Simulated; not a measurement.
# Se: stress in a strained cell, part 2 of 2

Se is deformed so: equal xx and yy strain of +2 %. What stress and forces result, by LAPW, PAW and all-electron datasets made for the crystal?

DFT PBE; a database cell (COD). «Crystal datasets» are all-electron PAW datasets made for this crystal. Earlier steps stand in the parts before.

## (5) Datasets made for this crystal

Contents of input.yaml:

```yaml
crystal:
  lattice:
    - [4.4422730712, 0.0, 0.0]
    - [-2.2211365356, 3.8471213302, 0.0]
    - [0.0, 0.0, 4.94945]
  atoms:
    - { symbol: Se, position: [0.217, 0.0, 0.1666666667] }
    - { symbol: Se, position: [0.0, 0.217, 0.8333333333] }
    - { symbol: Se, position: [0.783, 0.783, 0.5] }
kpoints:
  mp_grid: { grid: [8, 8, 6] }
scf:
  occupations: { method: fermi_dirac, width: 0.03 }
hamiltonian:
  xc: pbe
  pseudopotentials: { kind: all_electron, datasets: crystal }
output:
  forces: true
  stress: true
  eigenvalues: true
  efg: { contact_densities: true }
```

Run with:

```sh
$ dft run input.yaml --threads 1 --pin off --max-ram 4096MiB --backend cpu --events-out ev --progress --plain --runs-dir out
```

The program printed:

```text
hamiltonian.pseudopotentials.datasets: crystal makes datasets for this crystal and solves the spheres of its atoms anew in each pass: cutoff 200.0 eV, the density's 1000.0 eV; for an error of 0.50 meV an atom under PBE, 1.5 meV for the cell; an energy difference from a run of another recipe may be off by several times the error for the cell, under r2SCAN by more, where some 0.1 meV an atom stays at smaller errors; Se in spheres of 1.169 Å, 6 of its electrons in bands, 10 on its site; only band paths and densities of states list, in semicore columns, the levels of the semicore shells that are solved separately: 3d of Se
Engine: dft
Pseudopotentials: kind: all_electron
Pseudopotential: Se, paw, valence charge 16, recommended cutoff 200 eV (normal), Koelling and Harmon's equation, gaussian nucleus
Functional definition: PBE
  parameter kappa = 0.804
  parameter beta = 0.06672455060314922
  exchange = pbe_x(kappa = kappa, mu = beta*pi^2/3)
  correlation = pbe_c(beta = beta)
Crystal: 3 atoms, lattice volume = 84.586 Å³
Basis set: ecut = 200 eV, 563 PW (Γ), exchange–correlation on 48×48×54 points (8 copies of the dense FFT grid, shifted against one another)
Bands: 13, of which v1, the nominal top of the filled ones, is band 9 counted from 1 (8 counted from 0)
Symmetry: 6 space group operations
Space group: P3221 (ITA 154), of the structure as read, at distance tolerance 4.4e-5 Å
k-points: 50 of 384 (time reversal used)
Non-local potential: Se, projectors of the file, l = 0: 1, l = 1: 1
PAW form: soft (Blöchl's): semilocal exchange-correlation on the pseudo side does not see the compensation charge
PAW one-centre angular grid: Se, 110 points (default); XC on its mesh's 1849 points in the sphere
Initial density: superposition of atomic densities (neutral atoms: chi_scale 0, normalization atom)
Initial wavefunctions: pseudopotential atomic-orbital guess
Functional: x = pbe(κ = 0.804, μ = 0.2195149727645171), c = pbe(β = 0.06672455060314922)
iter 1 solved again at ethr=2.17e-3 eV; its pass at ethr=1.00e-1 eV (dr2=3.91e-1 eV) is discarded
SCF iter   1: F=—  HF=-198377.014078 eV  |F-HF|=—  |Δ(HF+E_count)|=         —  Δρ=2.77e-2  dr2=4.05e-1  ethr=2.17e-3  ⟨swp⟩=4.5  Hψ=3955  notcnv=0
preconditioner: auto → Resta (q_TF=auto, 2.108 Å⁻¹)  ε∞=4.1  [insulator: Δε(μ)=1.302 eV  Ē_g=9.774 eV  σ=0.030 eV  W_gap=1.00  n_scr=20 (ndim 8)  ℏωp=17.1 eV  f_vac=0.000  D(μ)=0.00/eV (n_scr^D=0)  ε∞_Penn≈4.1]
SCF iter   2: F=—  HF=-198376.958532 eV  |F-HF|=—  |Δ(HF+E_count)|=   5.55e-2  Δρ=1.46e-2  dr2=1.18e-1  ethr=2.17e-3  ⟨swp⟩=2.0  Hψ=1301  notcnv=0  defer=1
iter 3 solved again at ethr=1.08e-5 eV; its pass at ethr=6.58e-4 eV (dr2=1.94e-3 eV) is discarded
SCF iter   3: F=—  HF=-198376.947432 eV  |F-HF|=—  |Δ(HF+E_count)|=   1.11e-2  Δρ=1.61e-3  dr2=1.95e-3  ethr=1.08e-5  ⟨swp⟩=3.8  Hψ=3422  notcnv=0  defer=18
SCF iter   4: F=—  HF=-198376.948319 eV  |F-HF|=—  |Δ(HF+E_count)|=   8.87e-4  Δρ=7.12e-4  dr2=4.18e-4  ethr=1.08e-5  ⟨swp⟩=2.1  Hψ=1144  notcnv=0  defer=5
SCF iter   5: F=—  HF=-198376.948736 eV  |F-HF|=—  |Δ(HF+E_count)|=   4.16e-4  Δρ=1.04e-4  dr2=1.20e-5  ethr=2.32e-6  ⟨swp⟩=3.1  Hψ=1369  notcnv=0  defer=3
SCF iter   6: F=—  HF=-198376.948757 eV  |F-HF|=—  |Δ(HF+E_count)|=   2.12e-5  Δρ=4.14e-5  dr2=1.91e-6  ethr=6.64e-8  ⟨swp⟩=3.1  Hψ=1389  notcnv=0  defer=3
SCF iter   7: F=-198376.948762 eV  HF=-198376.948761 eV  |F-HF|=1.63e-7  |Δ(HF+E_count)|=   4.71e-6  Δρ=8.28e-6  dr2=7.93e-8  ethr=1.06e-8  ⟨swp⟩=3.0  Hψ=1441  notcnv=0  defer=2
SCF 1 converged in 7 iterations: F = -198376.948755 eV  dr2 = 7.93e-8
  Residual-converged pass: ⟨swp⟩=4.1  Hψ=1740  notcnv=0  max |occ|·‖R‖ = 6.4e-6 eV (tolerance 6.5e-6 eV)  dr2=8.01e-8  dr2_onsite=3.79e-8  max |Δocc| = 1.1e-13
SCF converged after 7 iterations
Free energy (F): -198376.948755 eV
Harris-Foulkes:  -198376.948755 eV  (|F-HF|=1.63e-7)
Internal energy: -198376.948755 eV  (E = F + TS)
E sigma→0 (E₀):  -198376.948755 eV
Past the cutoff: the bands carry plane waves up to 1.75 times it, of which those up to 1.5 times it add -0.000481 eV an atom, each by itself; the spheres take 0.000075 eV an atom off the energy for waves past 1.75 times it
By the cutoff:   a pressure is off by up to 0.005 GPa (1.2 times the spheres' own share and the shells' term, over an atom's volume, and 0.004 GPa: a bound that held against runs at twice the plane waves)
Past the cutoffs: a stress includes 0.0007 GPa for waves and charges beyond them, in addition to the slope of what the spheres take
In the spheres:  the bands' charges fall short by 5.5e-7 e at most (sound up to 1e-3), those of shells solved beside the bands by 4.1e-8 e (sound up to 5e-4)
Fermi energy:    7.555612 eV
--- Per-component energies (eV) ---
  The terms above E_closure are by the made datasets' own strengths, without shells solved beside the bands.
--- Forces (eV/Å), atoms counted from 1 ---
  atom   1  Se     0.71632954     0.00000000     0.00000000
  atom   2  Se    -0.35816477     0.62035958    -0.00000000
  atom   3  Se    -0.35816477    -0.62035958    -0.00000000
  max |Σ_I F_I| component: 4.63e-18 eV/Å
--- Stress (GPa, compression-positive) ---
        2.782717       0.000000      -0.000000
        0.000000       2.782717       0.000000
       -0.000000       0.000000       4.717042
  P = ⅓ Tr σ = 3.4275 GPa (34.275 kbar)
  It holds what live shells' own plane waves past their cutoff add
--- PAW observables at the nuclei: V_zz in 10²¹ V/m², potentials from the cell's mean, atoms counted from 1 ---
  atom   1  Se V_zz =   -52.896377   η = 0.3642   by run symmetry: allowed
            electrostatic potential = -4707.239989 V   contact ρ = 262973.034204 e/Å³
  atom   2  Se V_zz =   -52.896377   η = 0.3642   by run symmetry: allowed
            electrostatic potential = -4707.239989 V   contact ρ = 262973.034204 e/Å³
  atom   3  Se V_zz =   -52.896377   η = 0.3642   by run symmetry: allowed
            electrostatic potential = -4707.239989 V   contact ρ = 262973.034204 e/Å³
--- Band table (eV; the first three rows and the last of 50) ---
  k-point 0: bands = ["-8.9124", "-4.7591", "-4.7591", "3.0228", "3.0228", "3.2712", "4.8678", "4.8678", "6.5741", "9.0147", "9.0147"]
  k-point 1: bands = ["-8.7794", "-5.8687", "-3.6824", "2.6285", "3.2509", "3.3311", "4.9477", "5.1206", "6.3539", "8.7764", "8.8107"]
  k-point 2: bands = ["-8.3854", "-6.8904", "-2.8274", "2.1622", "3.4173", "3.4596", "5.1779", "5.6010", "5.8760", "8.4254", "8.4605"]
  k-point 49: bands = ["-7.4394", "-7.3970", "-3.4508", "1.1937", "2.1732", "2.2321", "5.9136", "6.3574", "6.8542", "8.1692", "9.7714"]
```

Run time: 11 s. Hardware: 1 thread of Arm Neoverse V1, shared host; peak memory 0.45 GiB.

Read from it: pressure 3.43 GPa; gap on the k mesh 1.21 eV; largest force 0.716 eV/Å; Vzz Se1 -52.9 (η = 0.36) (10²¹ V/m²).

## (6) Side by side

Stress (GPa, compression positive):

```csv
method,xx,yy,zz,yz,xz,xy
LAPW,2.78,2.78,4.72,0.00,0.00,0.00
PAW,2.79,2.79,4.74,0.00,0.00,0.00
crystal datasets,2.78,2.78,4.72,0.00,0.00,0.00
```

Forces (eV/Å):

```csv
atom,LAPW x,LAPW y,LAPW z,PAW x,PAW y,PAW z,crystal datasets x,crystal datasets y,crystal datasets z
Se1,0.716,0.000,0.000,0.722,0.000,0.000,0.716,0.000,0.000
Se2,-0.358,0.620,0.000,-0.361,0.625,0.000,-0.358,0.620,0.000
Se3,-0.358,-0.620,0.000,-0.361,-0.625,0.000,-0.358,-0.620,0.000
```

| method | pressure (GPa) | gap on the k mesh (eV) | largest force (eV/Å) | Vzz Se1 (10²¹ V/m²) | SCF cycles, all passes |
| --- | --- | --- | --- | --- | --- |
| LAPW | 3.43 | 1.21 | 0.716 | – | 9 |
| PAW | 3.44 | 1.20 | 0.722 | -52.54 | 6 |
| crystal datasets | 3.43 | 1.21 | 0.716 | -52.90 | 7 |

## (7) What came out

The summary covers parts 1 to 2.

| quantity | value |
| --- | --- |
| pressure | LAPW 3.43, PAW 3.44, crystal datasets 3.43 GPa |
| largest shear or deviatoric stress (LAPW) | 1.29 GPa |

**Reading.** The largest part of the stress beyond the pressure is 1.29 GPa in size, in the zz component; the atoms are carried along and not relaxed. No run of the undeformed cell stands beside it, so the pressure holds what the given cell had before the change. PAW: stress within 0.02 GPa of LAPW, forces within 6 meV/Å. Crystal datasets: stress within 0.01 GPa of LAPW, forces within 1 meV/Å.
